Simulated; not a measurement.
# SmBAs2: one candidate of a structure search, part 2 of 2

The task: take a trial cell of SmBAs2 to zero force and stress.

DFT PBE, scalar-relativistic, plane waves, PAW; 4f electrons in the core of a trivalent norm-conserving potential. Earlier steps stand in the parts before.

## Step 5: A run with other settings

The input, input.yaml:

```yaml
crystal:
  lattice:
    - [4.5051925602, 0.0, 0.0]
    - [0.0, 4.5051925602, 0.0]
    - [0.0, 0.0, 4.093556936]
  atoms:
    - { symbol: Sm, position: [0.5, 0.5, 0.5] }
    - { symbol: B, position: [0.0, 0.0, 0.0] }
    - { symbol: As, position: [0.5, 0.0, 0.0] }
    - { symbol: As, position: [0.0, 0.5, 0.0] }
kpoints:
  mp_grid: { grid: [10, 10, 12] }
hamiltonian:
  xc: pbe
  pseudopotentials:
    kind: paw
    paw: { Sm: "pseudopotentials/pbe/nc/lanthanide_3plus/Sm.nc.paw" }
  hubbard: { sites: [{ species: Sm, l: f, u_eff: 6.0 }], double_counting: fll }
scf:
  occupations: { method: tetrahedron_uncorrected }
  lower_state_search: standard
output:
  forces: true
  eigenvalues: true
  stress: true
```

Started as:

```console
$ dft run input.yaml --threads 1 --pin off --max-ram 2560MiB --backend cpu --events-out ev --progress --plain --runs-dir out
```

Log:

```text
Error: inconsistent input (hamiltonian.hubbard.sites[].l, hamiltonian.hubbard.sites[].shell): hamiltonian.hubbard: the Sm pseudopotential carries no l=3 pseudo-atomic shell — pick an l its table provides
```

It took 0.09 s on 1 thread of Arm Neoverse V1, shared host; peak memory 0.074 GiB.

## Step 6: Diagnosis

The run ended at the input check. It says: «inconsistent input (hamiltonian.hubbard.sites[].l, hamiltonian.hubbard.sites[].shell): hamiltonian.hubbard: the Sm pseudopotential carries no l=3 pseudo-atomic shell — pick an l its table provides»

The suspect setting: hamiltonian.hubbard.sites is [{species: Sm, l: f, u_eff: 6.0}]. The Hubbard term names a species or shell that the system's potentials don't have.

The cure: delete hamiltonian.hubbard.sites.

## Step 7: Outcome

This closing draws on all 2 parts. Changes of volume or cell count from the first structure of part 1.

| quantity | value |
| --- | --- |
| symmetry at the end (tolerance 0.05 Å) | space group P4/mmm (No. 123) |
| conventional cell | a = 4.505 Å, b = 4.505 Å, c = 4.094 Å, α = 90.00°, β = 90.00°, γ = 90.00° |
| volume | 20.77 Å³/atom |
| energy over the elements | -0.01 eV/atom |
| gap on the mesh | none (metal) |

**Reading.** The space group P4/mmm (No. 123) is kept, and the volume per atom grows by 13.3 % from the first guess. The formation energy of this structure is too near zero to say whether it is bound against the elements. No finished test with a distortion of lower symmetry is shown, so the end may be a saddle point. Spin-orbit coupling is left out for Sm. The lanthanide's 4f electrons sit in the core of its potential, so it is trivalent by construction and shows no f bands or moments.
